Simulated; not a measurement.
# YCu: a listed cell, distorted in several ways

Aim: see how energy, forces, stress and gap of YCu answer to moves of single atoms, further strains and shifts, swapped elements. Nothing is relaxed unless a step says so.

Program: an electronic-structure code. Level of theory: DFT PBE, scalar-relativistic, plane waves, PAW. These are calculated values, not measurements.

2 further runs of the same task are left out: 2 that didn't finish.

## Step 1: The starting structure

It takes space group Pm-3m (No. 221, cubic). Conventional cell: a = 3.458 Å, b = 3.458 Å, c = 3.458 Å, α = 90.00°, β = 90.00°, γ = 90.00°. Y (site symmetry m-3m) has 8 Cu at 2.99 Å as nearest neighbours. Around Cu (site symmetry m-3m) lie 8 Y at 2.99 Å.

Coordinates:

```cif
data_structure
_symmetry_space_group_name_H-M 'Pm-3m'
_symmetry_Int_Tables_number 221
_cell_length_a 3.4581
_cell_length_b 3.4581
_cell_length_c 3.4581
_cell_angle_alpha 90.000
_cell_angle_beta 90.000
_cell_angle_gamma 90.000
_cell_volume 41.35
loop_
_atom_site_label
_atom_site_type_symbol
_atom_site_symmetry_multiplicity
_atom_site_Wyckoff_symbol
_atom_site_fract_x
_atom_site_fract_y
_atom_site_fract_z
_atom_site_occupancy
Y1 Y 1 a 0.00000 0.00000 0.00000 1
Cu1 Cu 1 b 0.50000 0.50000 0.50000 1
```

The structure comes from the Materials Project (structure only).

## Step 2: A change within the space group

Against the listed cell: strain xx, yy, zz, yz, xz, xy = +0.8, +0.8, +0.8, +0.0, +0.0, +0.0 %.

Contents of input.yaml:

```yaml
crystal:
  lattice:
    - [3.484397067, 0.0, 0.0]
    - [0.0, 3.484397067, 0.0]
    - [0.0, 0.0, 3.484397067]
  atoms:
    - { symbol: "Y", position: [0.0, 0.0, 0.0] }
    - { symbol: Cu, position: [0.5, 0.5, 0.5] }
basis:
  ecutwfc: 420
kpoints:
  mp_grid: { grid: [12, 12, 12] }
hamiltonian:
  xc: pbe
scf:
  occupations: { method: gaussian, width: 0.1 }
output:
  forces: true
  stress: true
  eigenvalues: true
  write_density: true
  write_potential: true
  elf: true
  volumetric_format: npy
```

The run is started by

```
$ dft run input.yaml --threads 1 --pin off --max-ram 1331MiB --backend cpu --events-out ev --progress --plain --runs-dir out
```

Log, cut to the lines that bear on the results:

```text
Warning: RAYON_NUM_THREADS=1 ignored (pool sized by the plan → 1); use --threads N
[...]
Pseudopotentials: kind: paw
Pseudopotential: Y, paw, valence charge 11, recommended cutoff 420 eV (normal), Y.paw
Pseudopotential: Cu, paw, valence charge 19, recommended cutoff 420 eV (normal), Cu.paw
Functional definition: PBE
[...]
Crystal: 2 atoms, lattice volume = 42.304 Å³
Basis set: ecut = 420 eV, 799 PW (Γ), exchange–correlation on 48×48×48 points (8 copies of the dense FFT grid, shifted against one another)
Bands: 19, of which v1, the nominal top of the filled ones, is band 15 counted from 1 (14 counted from 0)
Symmetry: 48 space group operations
Space group: Pm-3m (ITA 221), of the structure as read, at distance tolerance 3.5e-5 Å
k-points: 84 of 1728
[...]
SCF iter   1: F=—  HF=-10474.353768 eV  |F-HF|=—  |Δ(HF+E_count)|=         —  Δρ=2.89e-3  dr2=2.16e-3  ethr=1.77e-3  ⟨swp⟩=5.5  Hψ=6675  notcnv=0
[...]
SCF iter   6: F=-10474.354166 eV  HF=-10474.354166 eV  |F-HF|=1.89e-8  |Δ(HF+E_count)|=   2.76e-7  Δρ=4.82e-6  dr2=6.02e-9  ethr=3.33e-10  ⟨swp⟩=8.8  Hψ=10962  notcnv=0
[...]
SCF converged after 6 iterations
Free energy (F): -10474.354166 eV
[...]
E sigma→0 (E₀):  -10474.351692 eV
Entropy (-TS):   -0.004947 eV (-2.474 meV/atom)
Fermi energy:    12.132176 eV
[...]
--- Forces (eV/Å), atoms counted from 1 ---
  atom   1  Y      0.00000000    -0.00000000     0.00000000
  atom   2  Cu     0.00000000    -0.00000000     0.00000000
[...]
--- Stress (GPa, compression-positive) ---
       -0.187358      -0.000000       0.000000
        0.000000      -0.187358      -0.000000
        0.000000      -0.000000      -0.187358
  P = ⅓ Tr σ = -0.1874 GPa (-1.874 kbar)
--- Band table (eV; the first three rows and the last of 84) ---
  k-point 0: bands = ["-100.6573", "-58.0185", "-58.0185", "-58.0185", "-30.6137", "-10.4337", "-10.4337", "-10.4337", "5.6796", "8.5875", "8.5875", "9.2964", "9.2964", "9.2964", "12.5941", "12.5941", "16.7599", "16.7599", "16.7599"]
[...]
```

It took 9.9 s on 1 thread of an x86-64 CPU, shared host; peak memory 0.36 GiB.

Density in a lattice plane of the grid's cell (edges 3.48 and 3.48 Å, at 0.000 of the third edge), which holds Y.

Ten even steps from ' ' (0.08 e/Å³) to '@' (3.63 e/Å³):
```
@@@@@@@@##==::..                  ..::==##@@@@@@
@@@@@@##++--..                      ..--++##@@@@
%%####++--::..                      ..::--++####
++++==--::..                          ..::--==++
::::::....                              ....::::
..                                              
                                                
                                                
                                                
                                                
                                                
                                                
                                                
..                                              
::::::....                              ....::::
++++==--::..                          ..::--==++
%%####++--::..                      ..::--++####
@@@@@@##++--..                      ..--++##@@@@
@@@@@@@@##==::..                  ..::==##@@@@@@
%%@@@@@@##==::..                  ..::==##@@@@@@
```
Columns run along the first of these edges and rows up along the second, over one cell in 24 and 20 even steps from the bottom left corner. Atoms in the plane (fractional): Y at (0.00, 0.00).

ELF in the same plane.

Ten even steps from ' ' (0.06) to '@' (0.85):
```
++**%%@@@@@@##==                  ==##@@@@@@%%**
%%%%@@@@@@%%**--                  --**%%@@@@@@%%
@@@@@@@@@@##==::      ......      ::==##@@@@@@@@
@@@@@@%%##++::..    ..::::::..    ..::++##%%@@@@
####**++==::..  ....::------::....  ..::==++**##
------::..    ....::--======--::....    ..::----
            ..::----==========----::..          
          ..::--==================--::..        
        ..::--======================--::..      
      ..::----======================----::..    
        ..::--======================--::..      
          ..::--==================--::..        
            ..::----==========----::..          
------::..    ....::--======--::....    ..::----
####**++==::..  ....::------::....  ..::==++**##
@@@@@@%%##++::..    ..::::::..    ..::++##%%@@@@
@@@@@@@@@@##==::      ......      ::==##@@@@@@@@
%%%%@@@@@@%%**--                  --**%%@@@@@@%%
++**%%@@@@@@##==                  ==##@@@@@@%%**
--++##@@@@@@##==..              ..==##@@@@@@##++
```
Columns run along the first of these edges and rows up along the second, over one cell in 24 and 20 even steps from the bottom left corner. Atoms in the plane (fractional): Y at (0.00, 0.00).

Both are smooth fields of the valence electrons: close to the nuclei they are not physical.

Outside the cores ELF peaks at 0.45 between the atoms, 1.8 Å from Cu.

## Step 3: A single atom displaced

What differs from the listed cell: atom 2 (Cu) moved by 0.09 Å.

Contents of input.yaml:

```yaml
crystal:
  lattice:
    - [3.45811539, 0.0, 0.0]
    - [0.0, 3.45811539, 0.0]
    - [0.0, 0.0, 3.45811539]
  atoms:
    - { symbol: "Y", position: [0.0, 0.0, 0.0] }
    - { symbol: Cu, position: [0.5260257365, 0.5, 0.5] }
basis:
  ecutwfc: 420
kpoints:
  mp_grid: { grid: [10, 10, 10] }
hamiltonian:
  xc: pbe
scf:
  occupations: { method: gaussian, width: 0.1 }
output:
  forces: true
  stress: true
  eigenvalues: true
```

The run is started by

```
$ dft run input.yaml --threads 1 --pin off --max-ram 1331MiB --backend cpu --events-out ev --progress --plain --runs-dir out
```

Log, cut to the lines that bear on the results:

```text
Warning: RAYON_NUM_THREADS=1 ignored (pool sized by the plan → 1); use --threads N
[...]
Pseudopotentials: kind: paw
Pseudopotential: Y, paw, valence charge 11, recommended cutoff 420 eV (normal), Y.paw
Pseudopotential: Cu, paw, valence charge 19, recommended cutoff 420 eV (normal), Cu.paw
Functional definition: PBE
[...]
Crystal: 2 atoms, lattice volume = 41.354 Å³
Basis set: ecut = 420 eV, 799 PW (Γ), exchange–correlation on 48×48×48 points (8 copies of the dense FFT grid, shifted against one another)
Bands: 19, of which v1, the nominal top of the filled ones, is band 15 counted from 1 (14 counted from 0)
Symmetry: 8 space group operations
Space group: P4mm (ITA 99), of the structure as read, at distance tolerance 3.5e-5 Å
k-points: 126 of 1000 (time reversal used)
[...]
SCF iter   1: F=—  HF=-10474.335832 eV  |F-HF|=—  |Δ(HF+E_count)|=         —  Δρ=2.39e-3  dr2=1.38e-3  ethr=1.77e-3  ⟨swp⟩=5.5  Hψ=9948  notcnv=0
[...]
SCF iter   6: F=-10474.336521 eV  HF=-10474.336521 eV  |F-HF|=2.26e-9  |Δ(HF+E_count)|=   1.36e-7  Δρ=6.59e-6  dr2=1.74e-8  ethr=1.86e-10  ⟨swp⟩=4.7  Hψ=8937  notcnv=0
[...]
SCF converged after 6 iterations
Free energy (F): -10474.336521 eV
[...]
E sigma→0 (E₀):  -10474.334504 eV
Entropy (-TS):   -0.004036 eV (-2.018 meV/atom)
Fermi energy:    12.413588 eV
[...]
--- Forces (eV/Å), atoms counted from 1 ---
  atom   1  Y      0.25401361     0.00000000     0.00000000
  atom   2  Cu    -0.25402672    -0.00000000     0.00000000
[...]
--- Stress (GPa, compression-positive) ---
        1.750806       0.000000       0.000000
        0.000000       1.826379       0.000000
        0.000000       0.000000       1.826379
  P = ⅓ Tr σ = 1.8012 GPa (18.012 kbar)
--- Band table (eV; the first three rows and the last of 126) ---
  k-point 0: bands = ["-100.3718", "-57.7338", "-57.7338", "-57.7312", "-30.2093", "-10.0253", "-10.0248", "-10.0248", "5.9378", "8.8307", "8.8443", "9.5733", "9.5808", "9.5808", "12.9055", "12.9363", "17.1953", "17.1953", "17.2107"]
[...]
```

It took 16 s on 1 thread of an x86-64 CPU, shared host; peak memory 0.41 GiB.

## Step 4: One element swapped, cell strained: Cu → Au, first probe

What differs from the listed cell: Au takes all sites of Cu, and lengths are scaled by 1.007 as a first guess of the size; strain xx, yy, zz, yz, xz, xy = -2.6, -2.6, -2.6, +0.0, +0.0, +0.0 %.

Contents of input.yaml:

```yaml
crystal:
  lattice:
    - [3.3921244962, 0.0, 0.0]
    - [0.0, 3.3921244962, 0.0]
    - [0.0, 0.0, 3.3921244962]
  atoms:
    - { symbol: "Y", position: [0.0, 0.0, 0.0] }
    - { symbol: Au, position: [0.5, 0.5, 0.5] }
basis:
  ecutwfc: 420
kpoints:
  mp_grid: { grid: [6, 6, 6] }
hamiltonian:
  xc: pbe
scf:
  occupations: { method: gaussian, width: 0.1 }
output:
  forces: true
  stress: true
  eigenvalues: true
```

The run is started by

```
$ dft run input.yaml --threads 1 --pin off --max-ram 1331MiB --backend cpu --events-out ev --progress --plain --runs-dir out
```

Log, cut to the lines that bear on the results:

```text
Warning: RAYON_NUM_THREADS=1 ignored (pool sized by the plan → 1); use --threads N
[...]
Pseudopotentials: kind: paw
Pseudopotential: Y, paw, valence charge 11, recommended cutoff 420 eV (normal), Y.paw
Pseudopotential: Au, paw, valence charge 19, recommended cutoff 420 eV (normal), Au.paw
Functional definition: PBE
[...]
Crystal: 2 atoms, lattice volume = 39.032 Å³
Basis set: ecut = 420 eV, 751 PW (Γ), exchange–correlation on 48×48×48 points (8 copies of the dense FFT grid, shifted against one another)
Bands: 19, of which v1, the nominal top of the filled ones, is band 15 counted from 1 (14 counted from 0)
Symmetry: 48 space group operations
Space group: Pm-3m (ITA 221), of the structure as read, at distance tolerance 3.4e-5 Å
k-points: 20 of 216
[...]
SCF iter   1: F=—  HF=-16999.249522 eV  |F-HF|=—  |Δ(HF+E_count)|=         —  Δρ=1.74e-3  dr2=7.02e-4  ethr=1.77e-3  ⟨swp⟩=4.5  Hψ=1510  notcnv=0
[...]
SCF iter   6: F=-16999.250880 eV  HF=-16999.250880 eV  |F-HF|=3.64e-12  |Δ(HF+E_count)|=  6.18e-11  Δρ=2.58e-7  dr2=7.81e-12  ethr=1.91e-12  ⟨swp⟩=1.9  Hψ=1082  notcnv=0
[...]
SCF converged after 6 iterations
Free energy (F): -16999.250880 eV
[...]
E sigma→0 (E₀):  -16999.248112 eV
Entropy (-TS):   -0.005536 eV (-2.768 meV/atom)
Fermi energy:    17.874853 eV
[...]
--- Forces (eV/Å), atoms counted from 1 ---
  atom   1  Y     -0.00000000     0.00000000     0.00000000
  atom   2  Au    -0.00000000     0.00000000     0.00000000
[...]
--- Stress (GPa, compression-positive) ---
       24.087866       0.000000       0.000000
       -0.000000      24.087866       0.000000
        0.000000       0.000000      24.087866
  P = ⅓ Tr σ = 24.0879 GPa (240.879 kbar)
--- Band table (eV; the first three rows and the last of 20) ---
  k-point 0: bands = ["-88.5487", "-39.9622", "-39.9622", "-39.9622", "-24.6249", "-4.4675", "-4.4675", "-4.4675", "9.7284", "11.4458", "11.4458", "13.0979", "13.0979", "13.0979", "19.0336", "19.0336", "23.2196", "23.2196", "23.2196"]
[...]
```

Run time: 3.3 s. Hardware: 1 thread of an x86-64 CPU, shared host; peak memory 0.31 GiB.

## Step 5: Substitution of an element, cell strained: Cu → Au

Changes to input.yaml since step 4:

```diff
@@ -11,3 +11,3 @@
 kpoints:
-  mp_grid: { grid: [6, 6, 6] }
+  mp_grid: { grid: [12, 12, 12] }
 hamiltonian:
@@ -20 +20,2 @@
   eigenvalues: true
+  populations: true
```

The run is started by

```
$ dft run input.yaml --threads 1 --pin off --max-ram 1331MiB --backend cpu --events-out ev --progress --plain --runs-dir out
```

Log, cut to the lines that bear on the results:

```text
Warning: RAYON_NUM_THREADS=1 ignored (pool sized by the plan → 1); use --threads N
[...]
Pseudopotentials: kind: paw
Pseudopotential: Y, paw, valence charge 11, recommended cutoff 420 eV (normal), Y.paw
Pseudopotential: Au, paw, valence charge 19, recommended cutoff 420 eV (normal), Au.paw
Functional definition: PBE
[...]
Crystal: 2 atoms, lattice volume = 39.032 Å³
Basis set: ecut = 420 eV, 751 PW (Γ), exchange–correlation on 48×48×48 points (8 copies of the dense FFT grid, shifted against one another)
Bands: 19, of which v1, the nominal top of the filled ones, is band 15 counted from 1 (14 counted from 0)
Symmetry: 48 space group operations
Space group: Pm-3m (ITA 221), of the structure as read, at distance tolerance 3.4e-5 Å
k-points: 84 of 1728
[...]
SCF iter   1: F=—  HF=-16999.268339 eV  |F-HF|=—  |Δ(HF+E_count)|=         —  Δρ=2.31e-3  dr2=2.05e-3  ethr=1.77e-3  ⟨swp⟩=4.3  Hψ=6343  notcnv=0
[...]
SCF converged after 6 iterations
Free energy (F): -16999.269332 eV
[...]
E sigma→0 (E₀):  -16999.267064 eV
Entropy (-TS):   -0.004536 eV (-2.268 meV/atom)
Fermi energy:    18.007910 eV
[...]
--- Forces (eV/Å), atoms counted from 1 ---
  atom   1  Y     -0.00000000     0.00000000    -0.00000000
  atom   2  Au     0.00000000    -0.00000000    -0.00000000
[...]
--- Stress (GPa, compression-positive) ---
       23.534098       0.000000       0.000000
        0.000000      23.534098       0.000000
        0.000000       0.000000      23.534098
  P = ⅓ Tr σ = 23.5341 GPa (235.341 kbar)
--- Band table (eV; the first three rows and the last of 84) ---
  k-point 0: bands = ["-88.5768", "-39.9885", "-39.9885", "-39.9885", "-24.6174", "-4.4608", "-4.4608", "-4.4608", "9.7262", "11.4326", "11.4326", "13.0800", "13.0800", "13.0800", "19.0335", "19.0335", "23.2230", "23.2230", "23.2230"]
[...]
--- Löwdin populations: 2 sites ---
  site symbol       q [e]
     0      Y     11.2464
     1     Au     18.5353
  spilling = 0.007277 (of n_electrons = 30.000000)
```

Run time: 10 s. Hardware: 1 thread of an x86-64 CPU, shared host; peak memory 0.36 GiB.

By site:

```tsv
atom	Löwdin electrons
Y1	11.25
Au2	18.54
```

The Löwdin counts miss 0.22 of the 30 electrons, which the atomic orbitals do not span, so they are no charges.

## Step 6: A distortion that keeps the symmetry

What differs from the listed cell: strain xx, yy, zz, yz, xz, xy = +2.5, +2.5, +2.5, +0.0, +0.0, +0.0 %.

Contents of input.yaml:

```yaml
crystal:
  lattice:
    - [3.5431850286, 0.0, 0.0]
    - [0.0, 3.5431850286, 0.0]
    - [0.0, 0.0, 3.5431850286]
  atoms:
    - { symbol: "Y", position: [0.0, 0.0, 0.0] }
    - { symbol: Cu, position: [0.5, 0.5, 0.5] }
basis:
  ecutwfc: 420
kpoints:
  mp_grid: { grid: [12, 12, 12] }
hamiltonian:
  xc: pbe
scf:
  occupations: { method: gaussian, width: 0.1 }
output:
  forces: true
  stress: true
  eigenvalues: true
```

The run is started by

```
$ dft run input.yaml --threads 1 --pin off --max-ram 1331MiB --backend cpu --events-out ev --progress --plain --runs-dir out
```

Log, cut to the lines that bear on the results:

```text
Warning: RAYON_NUM_THREADS=1 ignored (pool sized by the plan → 1); use --threads N
[...]
Pseudopotentials: kind: paw
Pseudopotential: Y, paw, valence charge 11, recommended cutoff 420 eV (normal), Y.paw
Pseudopotential: Cu, paw, valence charge 19, recommended cutoff 420 eV (normal), Cu.paw
Functional definition: PBE
[...]
Crystal: 2 atoms, lattice volume = 44.482 Å³
Basis set: ecut = 420 eV, 895 PW (Γ), exchange–correlation on 48×48×48 points (8 copies of the dense FFT grid, shifted against one another)
Bands: 19, of which v1, the nominal top of the filled ones, is band 15 counted from 1 (14 counted from 0)
Symmetry: 48 space group operations
Space group: Pm-3m (ITA 221), of the structure as read, at distance tolerance 3.5e-5 Å
k-points: 84 of 1728
[...]
SCF iter   1: F=—  HF=-10474.328813 eV  |F-HF|=—  |Δ(HF+E_count)|=         —  Δρ=2.75e-3  dr2=2.26e-3  ethr=1.77e-3  ⟨swp⟩=5.5  Hψ=6628  notcnv=0
[...]
SCF iter   7: F=-10474.329219 eV  HF=-10474.329219 eV  |F-HF|=1.68e-9  |Δ(HF+E_count)|=   1.79e-8  Δρ=2.76e-6  dr2=2.59e-9  ethr=2.37e-11  ⟨swp⟩=3.6  Hψ=4576  notcnv=0
[...]
SCF converged after 7 iterations
Free energy (F): -10474.329219 eV
[...]
E sigma→0 (E₀):  -10474.326693 eV
Entropy (-TS):   -0.005053 eV (-2.527 meV/atom)
Fermi energy:    11.414549 eV
[...]
--- Forces (eV/Å), atoms counted from 1 ---
  atom   1  Y     -0.00000000     0.00000000     0.00000000
  atom   2  Cu     0.00000000    -0.00000000     0.00000000
[...]
--- Stress (GPa, compression-positive) ---
       -3.346480       0.000000       0.000000
       -0.000000      -3.346480       0.000000
        0.000000       0.000000      -3.346480
  P = ⅓ Tr σ = -3.3465 GPa (-33.465 kbar)
--- Band table (eV; the first three rows and the last of 84) ---
  k-point 0: bands = ["-101.2598", "-58.6226", "-58.6226", "-58.6226", "-31.4686", "-11.2981", "-11.2981", "-11.2981", "5.1357", "8.0499", "8.0499", "8.6935", "8.6935", "8.6935", "11.8746", "11.8746", "15.8081", "15.8081", "15.8081"]
[...]
```

Run time: 8.8 s. Hardware: 1 thread of an x86-64 CPU, shared host; peak memory 0.38 GiB.

## Step 7: Variant: hubbard.sites [{species: Y, l: d, u_eff: 2.0}], hubbard.double_counting fll

Changes to input.yaml since step 6:

```diff
@@ -14,2 +14,3 @@
   xc: pbe
+  hubbard: { sites: [{ species: "Y", l: d, u_eff: 2.0 }], double_counting: fll }
 scf:
@@ -18,3 +19,3 @@
   forces: true
+  eigenvalues: true
   stress: true
-  eigenvalues: true
```

The run is started by

```
$ dft run input.yaml --threads 1 --pin off --max-ram 1331MiB --backend cpu --events-out ev --progress --plain --runs-dir out
```

Log, cut to the lines that bear on the results:

```text
Warning: RAYON_NUM_THREADS=1 ignored (pool sized by the plan → 1); use --threads N
Y: projections on atomic orbitals take those of the free atom [Ar 3d10] 4s2 4p6 4d1 5s2, of charge +0.00 (hamiltonian.pseudopotentials.projection_atoms); the dataset's partial waves leave at most 3.7e-6 of an orbital's norm unspanned inside its sphere
Cu: projections on atomic orbitals take those of the free atom [Ne] 3s2 3p6 3d10 4s1, of charge +0.00 (hamiltonian.pseudopotentials.projection_atoms); the dataset's partial waves leave at most 2.0e-6 of an orbital's norm unspanned inside its sphere
[...]
Pseudopotentials: kind: paw
Pseudopotential: Y, paw, valence charge 11, recommended cutoff 420 eV (normal), Y.paw
Pseudopotential: Cu, paw, valence charge 19, recommended cutoff 420 eV (normal), Cu.paw
Functional definition: PBE
[...]
Crystal: 2 atoms, lattice volume = 44.482 Å³
[...]
SCF iter  12: F=-10472.637495 eV  HF=-10472.637495 eV  |F-HF|=1.59e-9  |Δ(HF+E_count)|=   1.40e-8  Δρ=2.38e-6  dr2=1.73e-9  ethr=3.33e-10  ⟨swp⟩=4.6  Hψ=5216  notcnv=0
[...]
SCF converged after 12 iterations
Free energy (F): -10472.637495 eV
[...]
E sigma→0 (E₀):  -10472.635608 eV
Entropy (-TS):   -0.003774 eV (-1.887 meV/atom)
Fermi energy:    11.804778 eV
[...]
--- Forces (eV/Å), atoms counted from 1 ---
  atom   1  Y     -0.00000000     0.00000000     0.00000000
  atom   2  Cu     0.00000000     0.00000000     0.00000000
[...]
--- Stress (GPa, compression-positive) ---
       -0.938609      -0.000000       0.000000
        0.000000      -0.938609       0.000000
        0.000000       0.000000      -0.938609
  P = ⅓ Tr σ = -0.9386 GPa (-9.386 kbar)
--- Band table (eV; the first three rows and the last of 84) ---
  k-point 0: bands = ["-101.0335", "-58.3981", "-58.3981", "-58.3981", "-31.6783", "-11.4914", "-11.4914", "-11.4914", "5.1604", "8.3061", "8.3061", "8.9025", "8.9025", "8.9025", "12.4513", "12.4513", "16.1468", "16.1468", "16.1468"]
[...]
Occupation matrices written to <dir>
```

It took 18 s on 1 thread of an x86-64 CPU, shared host; peak memory 0.42 GiB.

```tsv
run	ending	energy change	pressure (GPa)	gap (eV)	force (eV/Å)	cycles	time
step 6	converged	0	-3.3	0.00	0.00	7	8.8 s
variant	converged	+845.9 meV/atom (U changed: no physical gain or loss)	-0.9	0.00	0.00	12	18 s
```

Changing the Hubbard U moves the energy by +845.9 meV/atom, and the pressure goes from -3.3 to -0.9 GPa. The U term adds an energy of its own, so the shift says nothing about which run is better. Cost: 12 SCF cycles against 7, 18 s against 8.8 s.

## Step 8: Summary of results

| step | case | energy (meV/atom) | pressure (GPa) | largest force (eV/Å) | gap on the mesh (eV) |
| --- | --- | --- | --- | --- | --- |
| 2 | a change within the space group | +0.0 | -0.2 | 0.00 | 0.00 |
| 3 | a single atom displaced | +8.6* | 1.8 | 0.25 | 0.00 |
| 5 | substitution of an element, cell strained: Cu → Au | n/a | 23.5 | 0.00 | 0.00 |
| 6 | a distortion that keeps the symmetry | +12.5 | -3.3 | 0.00 | 0.00 |

Energies are counted from step 2, with the smearing taken to zero; a star marks another k mesh, which can shift energies by itself, so starred rows don't rank against the others. Other atoms or functionals have another zero of energy (n/a). A gap of 0.00 means none on the mesh at this level.

In words: Among the distorted cells of the listed formula and level the largest force, 0.25 eV/Å, comes in step 3, shared by 2 atoms. The distorted cells of the listed formula and level show no gap on the mesh. Spin-orbit coupling is left out for Au.
